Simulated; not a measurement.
**TiZn: energies, forces and stress near the listed structure**

A set of self-consistent runs on TiZn under moves of single atoms, random distortions, other functionals, to map its energy surface near the listed cell.

Method: DFT PBE, scalar-relativistic, plane waves, PAW.

## 1. The system as given

It takes space group Pm-3m (No. 221, cubic). Conventional cell: a = 3.124 Å, b = 3.124 Å, c = 3.124 Å, α = 90.00°, β = 90.00°, γ = 90.00°. Ti (site symmetry m-3m) has 8 Zn at 2.71 Å as nearest neighbours. Zn (site symmetry m-3m) has 8 Ti at 2.71 Å as nearest neighbours.

As a file:

```xyz
2
Lattice="3.1237 0.0000 0.0000 0.0000 3.1237 0.0000 0.0000 0.0000 3.1237" Properties=species:S:1:pos:R:3 pbc="T T T"
Ti    1.5619    1.5619    1.5619
Zn    0.0000    0.0000    0.0000
```

The structure comes from the Materials Project (structure only).

## 2. A single atom displaced

Against the listed cell: atom 1 (Ti) moved by 0.37 Å.

input.yaml

```yaml
crystal:
  lattice:
    - [3.12374757, 0.0, 0.0]
    - [0.0, 3.12374757, 0.0]
    - [0.0, 0.0, 3.12374757]
  atoms:
    - { symbol: Ti, position: [0.5955999143, 0.434697028, 0.4682560777] }
    - { symbol: Zn, position: [0.0, 0.0, 0.0] }
basis:
  ecutwfc: 420
kpoints:
  mp_grid: { grid: [12, 12, 12] }
hamiltonian:
  xc: pbe
scf:
  occupations: { method: gaussian, width: 0.1 }
output:
  forces: true
  stress: true
  eigenvalues: true
```

The program printed, cut to the lines that bear on the results:

```text
Warning: RAYON_NUM_THREADS=1 ignored (pool sized by the plan → 1); use --threads N
[...]
Pseudopotentials: kind: paw
Pseudopotential: Ti, paw, valence charge 12, recommended cutoff 420 eV (normal), Ti.paw
Pseudopotential: Zn, paw, valence charge 12, recommended cutoff 420 eV (normal), Zn.paw
Functional definition: PBE
[...]
Crystal: 2 atoms, lattice volume = 30.481 Å³
Basis set: ecut = 420 eV, 619 PW (Γ), exchange–correlation on 48×48×48 points (8 copies of the dense FFT grid, shifted against one another)
Bands: 16, of which v1, the nominal top of the filled ones, is band 12 counted from 1 (11 counted from 0)
Symmetry: 1 space group operations
Space group: P1 (ITA 1), of the structure as read, at distance tolerance 3.1e-5 Å
k-points: 868 of 1728 (time reversal used)
[...]
SCF iter   1: F=—  HF=-5818.668050 eV  |F-HF|=—  |Δ(HF+E_count)|=         —  Δρ=5.05e-3  dr2=5.41e-3  ethr=1.77e-3  ⟨swp⟩=5.1  Hψ=66694  notcnv=0
[...]
SCF iter   7: F=-5818.666594 eV  HF=-5818.666594 eV  |F-HF|=1.04e-9  |Δ(HF+E_count)|=   3.85e-8  Δρ=2.24e-6  dr2=1.06e-9  ethr=4.17e-10  ⟨swp⟩=4.0  Hψ=44654  notcnv=0
[...]
SCF converged after 7 iterations
Free energy (F): -5818.666594 eV
[...]
E sigma→0 (E₀):  -5818.665998 eV
Entropy (-TS):   -0.001192 eV (-0.596 meV/atom)
Fermi energy:    13.121085 eV
[...]
--- Forces (eV/Å), atoms counted from 1 ---
  atom   1  Ti    -1.87244913     1.37768358     0.71126485
  atom   2  Zn     1.87244755    -1.37769190    -0.71127124
[...]
--- Stress (GPa, compression-positive) ---
        6.421439      -4.497518      -2.453353
       -4.497518       8.502598       1.966458
       -2.453353       1.966458      10.081962
  P = ⅓ Tr σ = 8.3353 GPa (83.353 kbar)
--- Band table (eV; the first three rows and the last of 868) ---
  k-point 0: bands = ["-43.8138", "-20.0330", "-19.9884", "-19.9767", "4.5741", "5.4990", "5.5599", "5.9345", "6.0509", "6.0564", "12.2877", "12.4516", "15.1930", "15.2228", "15.2591", "19.6163"]
[...]
```

Wall time 46 s (1 thread of an Arm CPU, shared host); peak memory 0.73 GiB.

Sizes of the forces (eV/Å): Ti1 2.43, Zn2 2.43.

## 3. Another functional, on a distorted cell: r2SCAN

What differs from the listed cell: strain xx, yy, zz, yz, xz, xy = +2.6, +2.6, +2.6, +0.0, +0.0, +0.0 %.

input.yaml

```yaml
crystal:
  lattice:
    - [3.2054648064, 0.0, 0.0]
    - [0.0, 3.2054648064, 0.0]
    - [0.0, 0.0, 3.2054648064]
  atoms:
    - { symbol: Ti, position: [0.5, 0.5, 0.5] }
    - { symbol: Zn, position: [0.0, 0.0, 0.0] }
basis:
  ecutwfc: 500
kpoints:
  mp_grid: { grid: [14, 14, 14] }
hamiltonian:
  xc: r2scan
scf:
  occupations: { method: gaussian, width: 0.1 }
output:
  forces: true
  stress: true
  eigenvalues: true
```

The program printed, cut to the lines that bear on the results:

```text
Warning: RAYON_NUM_THREADS=1 ignored (pool sized by the plan → 1); use --threads N
[...]
[... 1 set-up line as earlier in the session ...]
Pseudopotential: Ti, paw, valence charge 12, recommended cutoff 500 eV (meta_gga), Ti.paw
Pseudopotential: Zn, paw, valence charge 12, recommended cutoff 500 eV (meta_gga), Zn.paw
Functional definition: r2SCAN
[...]
Crystal: 2 atoms, lattice volume = 32.936 Å³
Basis set: ecut = 500 eV, 847 PW (Γ), exchange–correlation on 96×96×96 points (64 copies of the dense FFT grid, shifted against one another)
Bands: 16, of which v1, the nominal top of the filled ones, is band 12 counted from 1 (11 counted from 0)
Symmetry: 48 space group operations
Space group: Pm-3m (ITA 221), of the structure as read, at distance tolerance 3.2e-5 Å
k-points: 120 of 2744
[...]
SCF iter   1: F=—  HF=-5830.474514 eV  |F-HF|=—  |Δ(HF+E_count)|=         —  Δρ=2.65e-2  dr2=2.26e-1  dr2_τ=1.06e-2  ethr=1.77e-3  ⟨swp⟩=5.1  Hψ=9853  notcnv=0
[...]
SCF iter   7: F=-5830.446643 eV  HF=-5830.446643 eV  |F-HF|=8.48e-9  |Δ(HF+E_count)|=   2.05e-6  Δρ=1.06e-5  dr2=2.07e-8  dr2_τ=9.44e-10  ethr=4.17e-10  ⟨swp⟩=3.2  Hψ=8403  notcnv=0
[...]
SCF converged after 7 iterations
Free energy (F): -5830.446643 eV
[...]
E sigma→0 (E₀):  -5830.445229 eV
Entropy (-TS):   -0.002829 eV (-1.414 meV/atom)
Fermi energy:    11.823664 eV
[...]
--- Forces (eV/Å), atoms counted from 1 ---
  atom   1  Ti     0.00000000     0.00000000    -0.00000000
  atom   2  Zn    -0.00000000     0.00000000     0.00000000
[...]
--- Stress (GPa, compression-positive) ---
       -8.386020      -0.000000       0.000000
       -0.000000      -8.386020       0.000000
        0.000000       0.000000      -8.386020
  P = ⅓ Tr σ = -8.3860 GPa (-83.860 kbar)
--- Band table (eV; the first three rows and the last of 120) ---
  k-point 0: bands = ["-47.6990", "-22.8050", "-22.8050", "-22.8050", "3.1727", "4.3396", "4.3396", "4.7969", "4.7969", "4.7969", "11.2551", "11.2551", "14.0391", "14.0391", "14.0391", "18.1377"]
[...]
```

Wall time 8.6 s (1 thread of an Arm CPU, shared host); peak memory 0.42 GiB.

## 4. All atoms moved at random

The change: strain xx, yy, zz, yz, xz, xy = +3.3, +3.0, +7.7, +0.9, +0.0, +1.2 %; atoms moved by 0.03 Å root mean square, at most 0.03 Å.

input.yaml

```yaml
crystal:
  lattice:
    - [3.2280495014, 0.0364853716, 0.0011557866]
    - [0.0364853716, 3.2168664851, 0.027051654]
    - [0.0011557866, 0.027051654, 3.3630266339]
  atoms:
    - { symbol: Ti, position: [0.4930468133, 0.4946058381, 0.5038479422] }
    - { symbol: Zn, position: [0.0069531867, 0.0053941619, -0.0038479422] }
basis:
  ecutwfc: 420
kpoints:
  mp_grid: { grid: [12, 12, 12] }
hamiltonian:
  xc: pbe
scf:
  occupations: { method: gaussian, width: 0.1 }
output:
  forces: true
  stress: true
  eigenvalues: true
```

The program printed, cut to the lines that bear on the results:

```text
Warning: RAYON_NUM_THREADS=1 ignored (pool sized by the plan → 1); use --threads N
[...]
[... 4 set-up lines as earlier in the session ...]
[...]
Crystal: 2 atoms, lattice volume = 34.916 Å³
Basis set: ecut = 420 eV, 691 PW (Γ), exchange–correlation on 48×48×48 points (8 copies of the dense FFT grid, shifted against one another)
Bands: 16, of which v1, the nominal top of the filled ones, is band 12 counted from 1 (11 counted from 0)
[... 1 set-up line as earlier in the session ...]
Space group: P1 (ITA 1), of the structure as read, at distance tolerance 3.3e-5 Å
k-points: 868 of 1728 (time reversal used)
[...]
SCF iter   1: F=—  HF=-5818.940365 eV  |F-HF|=—  |Δ(HF+E_count)|=         —  Δρ=4.96e-3  dr2=4.36e-3  ethr=1.77e-3  ⟨swp⟩=4.8  Hψ=64292  notcnv=0
[...]
SCF iter   6: F=-5818.939735 eV  HF=-5818.939735 eV  |F-HF|=7.32e-8  |Δ(HF+E_count)|=   2.75e-7  Δρ=1.71e-5  dr2=9.66e-8  ethr=4.17e-10  ⟨swp⟩=5.3  Hψ=61697  notcnv=0
[...]
SCF converged after 6 iterations
Free energy (F): -5818.939735 eV
[...]
E sigma→0 (E₀):  -5818.937585 eV
Entropy (-TS):   -0.004299 eV (-2.149 meV/atom)
Fermi energy:    11.049772 eV
[...]
--- Forces (eV/Å), atoms counted from 1 ---
  atom   1  Ti     0.13627788     0.10621493    -0.08810096
  atom   2  Zn    -0.13627072    -0.10621096     0.08812516
[...]
--- Stress (GPa, compression-positive) ---
       -9.781075      -1.484964       0.003712
       -1.484964      -9.685445      -1.176822
        0.003712      -1.176822     -10.545647
  P = ⅓ Tr σ = -10.0041 GPa (-100.041 kbar)
--- Band table (eV; the first three rows and the last of 868) ---
  k-point 0: bands = ["-46.1360", "-22.3607", "-22.3027", "-22.2913", "3.1725", "4.0010", "4.0101", "4.3282", "4.3546", "4.3800", "10.5583", "10.5697", "12.8264", "12.8523", "12.9723", "16.0479"]
[...]
```

It took 45 s on 1 thread of an Arm CPU, shared host; peak memory 0.78 GiB.

Sizes of the forces (eV/Å): Ti1 0.19, Zn2 0.19.

## 5. Another functional, on a distorted cell: PBEsol

Against the listed cell: strain xx, yy, zz, yz, xz, xy = +0.7, +0.7, +0.7, +0.0, +0.0, +0.0 %.

input.yaml

```yaml
crystal:
  lattice:
    - [3.1461448401, 0.0, 0.0]
    - [0.0, 3.1461448401, 0.0]
    - [0.0, 0.0, 3.1461448401]
  atoms:
    - { symbol: Ti, position: [0.5, 0.5, 0.5] }
    - { symbol: Zn, position: [0.0, 0.0, 0.0] }
basis:
  ecutwfc: 420
kpoints:
  mp_grid: { grid: [14, 14, 14] }
hamiltonian:
  xc: pbesol
scf:
  occupations: { method: gaussian, width: 0.1 }
output:
  forces: true
  stress: true
  eigenvalues: true
  populations: true
```

The program printed, cut to the lines that bear on the results:

```text
Warning: RAYON_NUM_THREADS=1 ignored (pool sized by the plan → 1); use --threads N
[...]
[... 3 set-up lines as earlier in the session ...]
Functional definition: PBEsol
[...]
Crystal: 2 atoms, lattice volume = 31.141 Å³
Basis set: ecut = 420 eV, 619 PW (Γ), exchange–correlation on 48×48×48 points (8 copies of the dense FFT grid, shifted against one another)
Bands: 16, of which v1, the nominal top of the filled ones, is band 12 counted from 1 (11 counted from 0)
[... 1 set-up line as earlier in the session ...]
Space group: Pm-3m (ITA 221), of the structure as read, at distance tolerance 3.1e-5 Å
k-points: 120 of 2744
[...]
SCF iter   1: F=—  HF=-5755.216127 eV  |F-HF|=—  |Δ(HF+E_count)|=         —  Δρ=7.18e-3  dr2=1.58e-2  ethr=1.77e-3  ⟨swp⟩=4.9  Hψ=8972  notcnv=0
[...]
SCF converged after 6 iterations
Free energy (F): -5755.211818 eV
[...]
E sigma→0 (E₀):  -5755.210457 eV
Entropy (-TS):   -0.002722 eV (-1.361 meV/atom)
Fermi energy:    12.592023 eV
[...]
--- Forces (eV/Å), atoms counted from 1 ---
  atom   1  Ti     0.00000000    -0.00000000    -0.00000000
  atom   2  Zn    -0.00000000     0.00000000     0.00000000
[...]
--- Stress (GPa, compression-positive) ---
       -5.158368       0.000000       0.000000
        0.000000      -5.158368       0.000000
       -0.000000       0.000000      -5.158368
  P = ⅓ Tr σ = -5.1584 GPa (-51.584 kbar)
--- Band table (eV; the first three rows and the last of 120) ---
  k-point 0: bands = ["-44.1612", "-20.4334", "-20.4334", "-20.4334", "4.1468", "5.2811", "5.2811", "5.7384", "5.7384", "5.7384", "12.0507", "12.0507", "14.7183", "14.7183", "14.7183", "18.8262"]
[...]
--- Löwdin populations: 2 sites ---
  site symbol       q [e]
     0     Ti     12.2437
     1     Zn     11.0951
  spilling = 0.027550 (of n_electrons = 24.000000)
```

Wall time 4.6 s (1 thread of an Arm CPU, shared host); peak memory 0.33 GiB.

Site by site:

| atom | Löwdin electrons |
| --- | --- |
| Ti1 | 12.24 |
| Zn2 | 11.10 |

The Löwdin counts miss 0.66 of the 24 electrons, which the atomic orbitals do not span, so they are no charges.

## 6. Results

| step | case | energy (meV/atom) | pressure (GPa) | largest force (eV/Å) | gap on the mesh (eV) |
| --- | --- | --- | --- | --- | --- |
| 2 | a single atom displaced | +0.0 | 8.3 | 2.43 | 0.00 |
| 3 | another functional, on a distorted cell: r2SCAN | n/a | -8.4 | 0.00 | 0.00 |
| 4 | all atoms moved at random | -135.8 | -10.0 | 0.19 | 0.00 |
| 5 | another functional, on a distorted cell: PBEsol | n/a | -5.2 | 0.00 | 0.00 |

Energies are counted from step 2, with the smearing taken to zero. Other atoms or functionals have another zero of energy (n/a). A gap of 0.00 means a metal on the mesh.

**Reading.** The distorted cells of the listed formula and level are metallic on the mesh.
